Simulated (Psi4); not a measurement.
# A workflow on LiI (Lithium Iodide)

Wanted: a geometry optimisation (singlet LiI, r2SCAN-3c/def2-mTZVPP), then a single-point energy (doublet LiI+, U-r2SCAN-3c/def2-mTZVPP), then a structure relaxation (doublet LiI+, U-r2SCAN-3c/def2-mTZVPP), then a single-point energy (singlet LiI, r2SCAN-3c/def2-mTZVPP) of ILi. 

The calculation is run with Psi4 1.11.

**Measured values to compare with.**

From Huber and Herzberg, Constants of Diatomic Molecules, for the gas: bond length 2.39192 Å.

How close the calculation comes is told below.

## (1) The system as given

LiI: 2 atoms, total charge 0, spin state singlet. As SMILES, `[Li][I]`. Geometry: the measured bond length. The run starts from this shape.

Bond lengths: Li1–I2 2.392 Å.

## (2) A structure relaxation at r2SCAN-3c/def2-mTZVPP (density fitting, core potential) (run 1)

Input file job.in:

```
memory 1600 MB

molecule {
  0 1
  Li     0.000000     0.000000     0.000000
  I      0.000000     0.000000     2.391924
  symmetry c1
}

set reference rks

e = opt("r2scan-3c")
print_variables()
```

Run with:

```console
$ psi4 -i job.in -o job.out -n 1
```

job.out:

```text
[...]
  Running in c1 symmetry.
[...]
  Nuclear repulsion =   16.592622006489336
[...]
  Multiplicity = 1
[...]
  Nalpha       = 14
  Nbeta        = 14
[...]
    Number of basis functions: 47
[...]
   @DF-RKS iter   1:  -304.78156888681110   -2.02834e+00   2.24186e-02 ADIIS/DIIS
[...]
   @DF-RKS iter   6:  -305.32822085017216   -3.97904e-13   1.55253e-09 DIIS
[...]
  @DF-RKS Final Energy:  -305.32822085017216
   => Energetics <=
    Nuclear Repulsion Energy =             16.4660292627623264
    One-Electron Energy =                -562.0058494835199099
    Two-Electron Energy =                 264.4681929559827722
    DFT Exchange-Correlation Energy =     -24.2564543878699972
    Empirical Dispersion Energy =          -0.0001391975272651
    VV10 Nonlocal Energy =                  0.0000000000000000
    Total Energy =                       -305.3282208501721584
[...]
 Multipole Moments:
 ------------------------------------------------------------------------------------
     Multipole            Electronic (a.u.)      Nuclear  (a.u.)        Total (a.u.)
 ------------------------------------------------------------------------------------
 L = 1.  Multiply by 2.5417464519 to convert [e a0] to [Debye]
 Dipole X            :         -0.0000000            0.0000000           -0.0000000
 Dipole Y            :         -0.0000000            0.0000000           -0.0000000
 Dipole Z            :          4.0735382           -6.9830081           -2.9094699
 Magnitude           :                                                    2.9094699
[...]
  -Total Gradient:
     Atom            X                  Y                   Z
    ------   -----------------  -----------------  -----------------
       1       -0.000000000001     0.000000000000     0.000029901608
       2        0.000000000002     0.000000000000     0.000023705492
[...]
```

On the terminal:

```text
Optimizer: Optimization complete!
```

It took 9.9 s on 1 thread of Intel Xeon 6975P-C (Granite Rapids), shared host; peak memory 0.36 GiB.

Step by step:

```
step  energy from the first frame kept (eV)  largest force (eV/Å)
   0                                 0.0000                0.1114
   1                                -0.0010                0.0063
   2                                -0.0010                0.0015
```

After the run. Bond lengths: Li1–I2 2.410 Å.

## (3) The doublet cation: a single-point energy at U-r2SCAN-3c/def2-mTZVPP (density fitting, core potential) (run 2)

Input file job.dat:

```
memory 1600 MB

molecule mol {
  1 2
  Li
  I 1 r2

  r2 = 2.410313
}

set {
  reference uks
}

energy("r2scan-3c")
```

Run with:

```console
$ psi4 job.dat job.out -n 1
```

job.out:

```text
[...]
    !!!  WARNING: ECP capability is in beta. Please check occupations closely.  !!!
[...]
  Running in c2v symmetry.
[...]
  Nuclear repulsion =   16.466031922098917
[...]
  Multiplicity = 2
[...]
  Nalpha       = 14
  Nbeta        = 13
[...]
    Number of basis functions: 47
[...]
   @DF-UKS iter   1:  -304.72493979266818   -1.95350e+00   2.94811e-02 ADIIS/DIIS
[...]
   @DF-UKS iter   7:  -305.00844568813380   -6.47839e-09   5.36200e-07 DIIS
[...]
   @S^2 Observed:                7.528479608E-01
[...]
  @DF-UKS Final Energy:  -305.00844568813380
   => Energetics <=
    Nuclear Repulsion Energy =             16.4660319220989173
    One-Electron Energy =                -553.7832803976293690
    Two-Electron Energy =                 256.3291836438706923
    DFT Exchange-Correlation Energy =     -24.0202498300544356
    Empirical Dispersion Energy =          -0.0001310264195812
    VV10 Nonlocal Energy =                  0.0000000000000000
    Total Energy =                       -305.0084456881338042
[...]
 Multipole Moments:
 ------------------------------------------------------------------------------------
     Multipole            Electronic (a.u.)      Nuclear  (a.u.)        Total (a.u.)
 ------------------------------------------------------------------------------------
 L = 1.  Multiply by 2.5417464519 to convert [e a0] to [Debye]
 Dipole X            :          0.0000000            0.0000000            0.0000000
 Dipole Y            :          0.0000000            0.0000000            0.0000000
 Dipole Z            :          3.8124945           -6.9830070           -3.1705125
 Magnitude           :                                                    3.1705125
[...]
```

It took 6 s on 1 thread of Intel Xeon 6975P-C (Granite Rapids), shared host; peak memory 0.33 GiB.

## (4) The doublet cation: a structure relaxation at U-r2SCAN-3c/def2-mTZVPP (density fitting, core potential) (run 3)

Input file job.inp:

```
memory 1.6 GB

molecule {
  1 2
  Li     0.00000000     0.00000000    -0.03293037
  I      0.00000000     0.00000000     4.52190108
  units bohr
  symmetry c1
}

set {
  reference uks
}

E, wfn = optimize("r2scan-3c", return_wfn=True)
```

Run with:

```console
$ psi4 job.inp job.out -n 1
```

job.out:

```text
[...]
    !!!  WARNING: ECP capability is in beta. Please check occupations closely.  !!!
[...]
  Running in c1 symmetry.
[...]
  Nuclear repulsion =   16.466031909918424
[...]
  Multiplicity = 2
[...]
  Nalpha       = 14
  Nbeta        = 13
[...]
    Number of basis functions: 47
[...]
   @DF-UKS iter   1:  -304.72532674273117   -1.97608e+00   1.75611e-02 DIIS/ADIIS
[...]
    !!!  WARNING: ECP capability is in beta. Please check occupations closely.  !!!
[...]
   @DF-UKS iter   5:  -305.01472364636311   -1.13687e-13   8.46782e-09 DIIS
[...]
   @S^2 Observed:                7.530253153E-01
[...]
  @DF-UKS Final Energy:  -305.01472364636311
   => Energetics <=
    Nuclear Repulsion Energy =             14.4750101446324777
    One-Electron Energy =                -550.2020350874577161
    Two-Electron Energy =                 254.7128842757934706
    DFT Exchange-Correlation Energy =     -24.0003996185667638
    Empirical Dispersion Energy =          -0.0001833607646700
    VV10 Nonlocal Energy =                  0.0000000000000000
    Total Energy =                       -305.0147236463631089
[...]
  -Total Gradient:
     Atom            X                  Y                   Z
    ------   -----------------  -----------------  -----------------
       1        0.000000000000    -0.000000000000     0.000011557342
       2       -0.000000000000     0.000000000000    -0.000026384116
[...]
    Final optimized geometry and variables:
    Molecular point group: c1
    Full point group: C_inf_v
    Geometry (in Bohr), charge = 1, multiplicity = 2:
    LI           0.000000000000     0.000000000000    -4.909896424392
    I            0.000000000000     0.000000000000     0.271447094583
    Psi4 run time: 0:00:25.09
[...]
```

On the terminal:

```text
Optimizer: Optimization complete!
```

Wall time 26 s (1 thread of Intel Xeon 6975P-C (Granite Rapids), shared host); peak memory 0.37 GiB.

Steps, from the record of the run:

```
step  energy from the first frame kept (eV)  largest force (eV/Å)
   0                                 0.0000                1.2671
   1                                -0.1445                0.3915
   2                                -0.1659                0.1538
   3                                -0.1699                0.0670
   4                                -0.1709                0.0160
   5                                -0.1709                0.0043
   6                                -0.1709                0.0014
```

After the run. Bond lengths: Li1–I2 2.742 Å.

## (5) The energy at r2SCAN-3c/def2-mTZVPP (density fitting, core potential) (run 4)

Input file ili.dat:

```
memory 1600 MB

molecule {
  0 1
  Li     0.00000000     0.00000000    -0.62661995
  I      0.00000000     0.00000000     4.55472373
  units bohr
  symmetry c1
}


result, w = energy('r2scan-3c', return_wfn=True)
```

Run with:

```console
$ psi4 ili.dat ili.out -n 1
```

ili.out:

```text
[...]
    !!!  WARNING: ECP capability is in beta. Please check occupations closely.  !!!
[...]
  Running in c1 symmetry.
[...]
  Nuclear repulsion =   14.475009694782493
[...]
  Multiplicity = 1
[...]
  Nalpha       = 14
  Nbeta        = 14
[...]
    Number of basis functions: 47
[...]
   @DF-RKS iter   1:  -304.74543860271092   -2.07397e+00   2.26555e-02 ADIIS/DIIS
[...]
   @DF-RKS iter   8:  -305.32000858551015   -1.63359e-08   3.37162e-07 DIIS
[...]
  @DF-RKS Final Energy:  -305.32000858551015
   => Energetics <=
    Nuclear Repulsion Energy =             14.4750096947824929
    One-Electron Energy =                -558.2385011787253006
    Two-Electron Energy =                 262.6737001076951401
    DFT Exchange-Correlation Energy =     -24.2300255339621131
    Empirical Dispersion Energy =          -0.0001916753002995
    VV10 Nonlocal Energy =                  0.0000000000000000
    Total Energy =                       -305.3200085855101520
[...]
 Multipole Moments:
 ------------------------------------------------------------------------------------
     Multipole            Electronic (a.u.)      Nuclear  (a.u.)        Total (a.u.)
 ------------------------------------------------------------------------------------
 L = 1.  Multiply by 2.5417464519 to convert [e a0] to [Debye]
 Dipole X            :          0.0000142            0.0000000            0.0000142
 Dipole Y            :          0.0000029            0.0000000            0.0000029
 Dipole Z            :          4.4733091           -7.9435122           -3.4702030
 Magnitude           :                                                    3.4702030
[...]
```

It took 4.8 s on 1 thread of Intel Xeon 6975P-C (Granite Rapids), shared host; peak memory 0.32 GiB.

## (6) Outcome

| quantity | value |
| --- | --- |
| run 1, r2SCAN-3c/def2-mTZVPP: total energy at the end | -305.32822 Eh |
| run 1, r2SCAN-3c/def2-mTZVPP: dipole moment | 7.40 D |
| run 1, r2SCAN-3c/def2-mTZVPP: HOMO energy | -5.47 eV |
| run 1, r2SCAN-3c/def2-mTZVPP: LUMO energy | -1.28 eV |
| run 1, r2SCAN-3c/def2-mTZVPP: HOMO–LUMO gap | 4.19 eV |
| run 1, r2SCAN-3c/def2-mTZVPP: bond length | 2.410 Å |
| doublet cation, run 2: total energy | -305.00845 Eh |
| doublet cation, run 2: HOMO energy (highest over α and β) | -12.45 eV |
| doublet cation, run 2: LUMO energy (lowest over α and β) | -11.87 eV |
| doublet cation, run 2: ⟨S²⟩ | 0.753 |
| doublet cation, run 3: total energy at the end | -305.01472 Eh |
| doublet cation, run 3: HOMO energy (highest over α and β) | -12.00 eV |
| doublet cation, run 3: LUMO energy (lowest over α and β) | -11.42 eV |
| doublet cation, run 3: bond length | 2.742 Å |
| doublet cation, run 3: ⟨S²⟩ | 0.753 |
| run 4, r2SCAN-3c/def2-mTZVPP: total energy | -305.32001 Eh |
| run 4, r2SCAN-3c/def2-mTZVPP: dipole moment | 8.82 D |
| run 4, r2SCAN-3c/def2-mTZVPP: HOMO energy | -5.14 eV |
| run 4, r2SCAN-3c/def2-mTZVPP: LUMO energy | -1.53 eV |
| run 4, r2SCAN-3c/def2-mTZVPP: HOMO–LUMO gap | 3.61 eV |
| adiabatic ionisation energy (to the doublet cation, no zero-point term) | 8.531 eV |

What this shows: The adiabatic ionisation energy (to the doublet cation, no zero-point term) is 8.53 eV (197 kcal/mol). The optimisation (run 1, r2SCAN-3c/def2-mTZVPP) took 3 steps and changed the energy by -0.001 eV. At r2SCAN-3c/def2-mTZVPP: The measured bond length is 2.392 Å (Huber and Herzberg, Constants of Diatomic Molecules); the computed value is 0.018 Å (0.8 %) too high. The optimisation (doublet cation, run 3) took 7 steps and changed the energy by -0.171 eV.
